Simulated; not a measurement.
# GaP (F-43m): Hf in place of Ga, part 3 of 3

Aim: put Hf in place of Ga into a supercell of GaP (F-43m) with 32 atoms, relax the atoms and find what it costs and how the neighbours respond, in several charge states.

DFT PBE, scalar-relativistic, plane waves, PAW.

### 9 The output, continued: Hf_Ga, charge +1, atoms relaxed at the host's cell

Output, continued:

```text
  atom  25  P     -0.00094530    -0.00116909     0.00116909
  atom  26  P      0.00094530     0.00116909     0.00116909
  atom  27  P      0.00116909    -0.00094530    -0.00116909
  atom  28  P     -0.00116909     0.00116909    -0.00094530
  atom  29  P      0.00295285     0.00295285     0.00295285
  atom  30  P     -0.00116909    -0.00116909     0.00094530
  atom  31  P     -0.00116909     0.00094530    -0.00116909
  atom  32  P     -0.00116909    -0.00094530     0.00116909
  max |Σ_I F_I| component: 6.07e-18 eV/Å
--- Charged-cell corrections in eV (Makov–Payne, q = +1.000 e, ε = 12.849) ---
  F (periodic)     = -84578.632960  (uncorrected; the corrections below are reported, never added to it)
  E_corr1          = +0.185212  (monopole, q²α_M/2εL)
  F Makov-Payne    = -84578.447748  (F + E_corr1; no measured alignment; for a localised charge, not one spread in a band: unchecked)
  no potential alignment in this run, which stands beside a crystal: run the host's input off dft write-host-input, and read the two finished runs by dft place-levels (neither reads a slab, a wire or a sheet, whose cell leaves a vacuum)
--- Band table (eV) ---
  k-point 0: bands = ["-55.1504", "-23.8425", "-23.8425", "-23.8425", "-7.4337", "-7.4286", "-7.4286", "-7.4286", "-7.4240", "-7.4240", "-7.4240", "-7.4231", "-7.4231", "-7.4147", "-7.4147", "-7.4147", "-7.3755", "-7.3754", "-7.3754", "-7.3754", "-7.3325", "-7.3325", "-7.3325", "-7.3310", "-7.3310", "-7.3310", "-7.3303", "-7.3303", "-7.3186", "-7.3186", "-7.3147", "-7.3147", "-7.3147", "-7.3104", "-7.3104", "-7.3104", "-7.3060", "-7.3060", "-7.3060", "-7.3058", "-7.2783", "-7.2776", "-7.2776", "-7.2776", "-7.2709", "-7.2709", "-7.2692", "-7.2692", "-7.2692", "-7.2692", "-7.2692", "-7.2692", "-7.2641", "-7.2641", "-7.2641", "-7.2611", "-7.2611", "-7.2575", "-7.2575", "-7.2575", "-7.2498", "-7.2498", "-7.2498", "-7.2491", "-7.2486", "-7.2440", "-7.2440", "-7.2440", "-7.2414", "-7.2414", "-7.2407", "-7.2407", "-7.2407", "-7.1829", "-7.1829", "-7.1829", "-7.1797", "-7.1797", "-7.1797", "-5.1289", "-5.1289", "-5.1289", "-5.1198", "-5.1080", "-5.1080", "-5.1080", "-4.4075", "-4.4075", "-4.4075", "-4.1851", "-2.8701", "-2.8701", "-2.8701", "-2.8688", "-2.8688", "-2.8688", "-2.8642", "-2.8642", "-2.8067", "-2.8067", "-2.8067", "-2.4717", "1.0809", "1.0809", "1.0948", "1.0948", "1.0948", "1.1013", "1.1013", "1.1013", "1.2068", "1.2068", "1.2068", "2.4845", "3.2719", "3.2719", "3.2719", "3.6300", "3.8967", "3.8967", "3.9538", "3.9538", "3.9538", "3.9808", "3.9808", "3.9808", "4.2684", "4.2684", "4.2684", "4.7205", "5.1008", "5.1008", "5.1314", "5.1534", "5.1534", "5.1534", "5.2132", "5.2132", "5.2132", "5.3053", "5.3053", "5.3053", "6.2735", "6.2735", "6.2735", "6.4273", "6.4273", "6.4954", "6.4954", "6.4954", "8.3140", "8.3140", "9.0997", "9.0997", "9.0997", "9.2852", "9.2870", "9.2870", "9.2870", "9.5832", "9.5832", "9.5832", "9.6606", "9.6606", "9.6606", "10.7307", "10.7307", "10.7912", "10.7912", "10.7912", "10.7943", "11.8572", "11.8572", "11.8572", "11.9168", "11.9168", "11.9216", "11.9216", "11.9216", "12.1105", "12.1105", "12.1105"]
  k-point 1: bands = ["-55.1504", "-23.8425", "-23.8425", "-23.8425", "-7.4371", "-7.4371", "-7.4350", "-7.4252", "-7.4246", "-7.4219", "-7.4214", "-7.4214", "-7.4114", "-7.4103", "-7.4085", "-7.4085", "-7.3991", "-7.3813", "-7.3813", "-7.3557", "-7.3369", "-7.3369", "-7.3331", "-7.3312", "-7.3276", "-7.3276", "-7.3249", "-7.3241", "-7.3231", "-7.3231", "-7.3217", "-7.3193", "-7.3192", "-7.3192", "-7.3156", "-7.3051", "-7.3025", "-7.3012", "-7.3012", "-7.2931", "-7.2825", "-7.2793", "-7.2778", "-7.2769", "-7.2769", "-7.2742", "-7.2738", "-7.2738", "-7.2696", "-7.2696", "-7.2651", "-7.2636", "-7.2615", "-7.2600", "-7.2600", "-7.2595", "-7.2581", "-7.2572", "-7.2572", "-7.2536", "-7.2536", "-7.2530", "-7.2519", "-7.2474", "-7.2459", "-7.2459", "-7.2455", "-7.2449", "-7.2422", "-7.2422", "-7.2409", "-7.2409", "-7.2375", "-7.1838", "-7.1831", "-7.1827", "-7.1801", "-7.1796", "-7.1793", "-5.1298", "-5.1288", "-5.1288", "-5.1241", "-5.1080", "-5.1080", "-5.1080", "-4.8359", "-3.9472", "-3.9290", "-3.9290", "-3.7552", "-3.2764", "-3.2487", "-3.2487", "-3.1415", "-2.9663", "-2.6164", "-2.6077", "-2.6077", "-2.4476", "-2.2513", "-2.2513", "0.5807", "0.6906", "1.0108", "1.0204", "1.0204", "1.0759", "1.1603", "1.1603", "1.1773", "1.4751", "2.1792", "2.7870", "2.7870", "2.8271", "3.3438", "3.3871", "3.5060", "3.5060", "3.7087", "4.0330", "4.2153", "4.2153", "4.2344", "4.6753", "4.6753", "4.7373", "4.7860", "4.8127", "4.8127", "4.8364", "4.8803", "4.8958", "4.8958", "4.9881", "5.1415", "5.1415", "5.3153", "5.7097", "5.7652", "5.8319", "5.8728", "5.8728", "5.9395", "5.9999", "6.0570", "6.0570", "6.4679", "6.4679", "8.3264", "8.6294", "8.8250", "9.1540", "9.1540", "9.2813", "9.7549", "9.7549", "9.7644", "9.8897", "10.1989", "10.1995", "10.1995", "10.2574", "10.4358", "10.4963", "10.5877", "10.6074", "10.6074", "10.7621", "10.9939", "11.1397", "11.1471", "11.1600", "11.1600", "11.2867", "11.5355", "11.5355", "11.9167", "11.9167", "11.9614", "12.1076"]
--- Relaxed structure (3 steps of the walk, 3 accepted, 0 SCFs on fresh bases) ---
  F+E_penalty+E_count = -84578.63296009 eV   max|allowed force component| = 2.953e-3 eV/Å
  atoms:
    - { symbol: Hf, position: [0.5, 0.5, -2.769531167921332e-20] }
    - { symbol: Ga, position: [0.5, 0.7548960699713069, 0.7487012974040809] }
    - { symbol: Ga, position: [0.5, -2.5848957567265663e-20, 0.5] }
    - { symbol: Ga, position: [0.7548960699713069, 0.24870129740408087, 0.0] }
    - { symbol: Ga, position: [0.5, 0.2487012974040809, 0.2548960699713069] }
    - { symbol: Ga, position: [0.7548960699713069, 0.5, 0.7487012974040809] }
    - { symbol: Ga, position: [0.7512987025959191, 0.7512987025959191, 0.5061947725672259] }
    - { symbol: Ga, position: [-5.539062335842702e-21, -2.5848957567265714e-20, -2.7695311679213303e-20] }
    - { symbol: Ga, position: [0.7512987025959191, 0.0061947725672260034, 0.25129870259591913] }
    - { symbol: Ga, position: [-0.0061947725672260034, 0.24510393002869313, 0.7451039300286931] }
    - { symbol: Ga, position: [-5.539062335842751e-21, 0.5, 0.5] }
    - { symbol: Ga, position: [0.24870129740408087, 0.7548960699713069, 0.0] }
    - { symbol: Ga, position: [0.0061947725672260034, 0.7512987025959191, 0.25129870259591913] }
    - { symbol: Ga, position: [0.24510393002869313, -0.0061947725672260034, 0.7451039300286931] }
    - { symbol: Ga, position: [0.2451039300286931, 0.2451039300286931, 0.493805227432774] }
    - { symbol: Ga, position: [0.2487012974040809, 0.5, 0.2548960699713069] }
    - { symbol: P, position: [0.23766930966655384, 0.5, 0.0] }
    - { symbol: P, position: [0.24894343033052116, 0.7482259670762991, 0.7489434303305212] }
    - { symbol: P, position: [0.251774032923701, 0.0007174632542221726, 0.5007174632542222] }
    - { symbol: P, position: [0.5, 0.23766930966655384, 0.0] }
    - { symbol: P, position: [0.24894343033052113, 0.24894343033052113, 0.248225967076299] }
    - { symbol: P, position: [0.5, 0.5, 0.7376693096665539] }
    - { symbol: P, position: [0.5, 0.7510565696694789, 0.49928253674577794] }
    - { symbol: P, position: [0.7510565696694789, -0.0007174632542220616, 0.0] }
    - { symbol: P, position: [0.49999999999999994, -0.000717463254222131, 0.25105656966947887] }
    - { symbol: P, position: [0.7482259670762991, 0.24894343033052116, 0.7489434303305212] }
    - { symbol: P, position: [0.7510565696694789, 0.5, 0.49928253674577794] }
    - { symbol: P, position: [-0.0007174632542220616, 0.7510565696694789, 0.0] }
    - { symbol: P, position: [0.7623306903334461, 0.7623306903334461, 0.2623306903334462] }
    - { symbol: P, position: [0.0007174632542220616, 0.0007174632542220616, 0.7517740329237009] }
    - { symbol: P, position: [0.0007174632542221726, 0.251774032923701, 0.5007174632542222] }
    - { symbol: P, position: [-0.000717463254222131, 0.49999999999999994, 0.25105656966947887] }
```

Run time: 32 s. Hardware: 8 threads of Arm Neoverse V1, shared host; peak memory 1.6 GiB.

Relaxation path:

```
step  energy from step 1 (eV/cell)  largest force component (eV/Å)
   1                        0.0000                          0.1367
   2                       -0.0160                          0.0474
   3                       -0.0182                          0.0030
```

Step 1 is the start.

The largest move, 0.02 Å, is shared by several atoms, Ga9 among them.

It ends with free energy -84578.633 eV, gap on the mesh 1.82 eV.

### 10 The neighbours

| state | neighbours of the first change (round the atom where it ends) | largest move from the ideal sites (Å) | cell moment (μB) | gap on the mesh (eV) |
| --- | --- | --- | --- | --- |
| ideal sites | 4 P at 2.38 Å |  | 0.00 |  |
| charge 0 | 4 P at 2.50 Å | 0.11 | 1.00 | none |
| charge +1 | 4 P at 2.50 Å | 0.12 | 0.00 | 1.82 |

### 11 Charge states against the Fermi level

dft place-levels adds the point-charge and alignment terms and sets the Fermi level at the host's valence top:

```
charge  point-charge term (eV)  alignment (eV)  energy over the neutral state (eV)
    +1                    0.19            0.43                               -1.00
     0                    0.00            0.00                                0.00
```

```
Fermi level (eV)  lowest charge
            0.00             +1
            0.20             +1
            0.40             +1
            0.59             +1
            0.79             +1
            0.99             +1
            1.19              0
            1.38              0
            1.58              0
```

### 12 Results

What follows sums up all 3 parts.

| quantity | value |
| --- | --- |
| formation energy, neutral | 0.97 eV |
| largest move, neutral | 0.11 Å |
| host gap | 1.58 eV |
| transition levels over the valence top | (+1/0) 1.00 eV |

In words: With atoms taken from and given to the elements' standard states, the neutral defect costs 0.97 eV; that is one limit of the chemical potentials, and it holds no correction for gases. In the neutral cell the 4 nearest neighbours move out by 0.11 Å on average. With charge the mean shift is +0.12 Å at +1. Across the gap the lowest charge state goes +1 → 0. The program doubts the potential alignment. The levels are placed in the host's semilocal Kohn-Sham gap. A cell of 32 atoms is small: the defect feels its images, and no test of size was made. Spin–orbit coupling is left out.
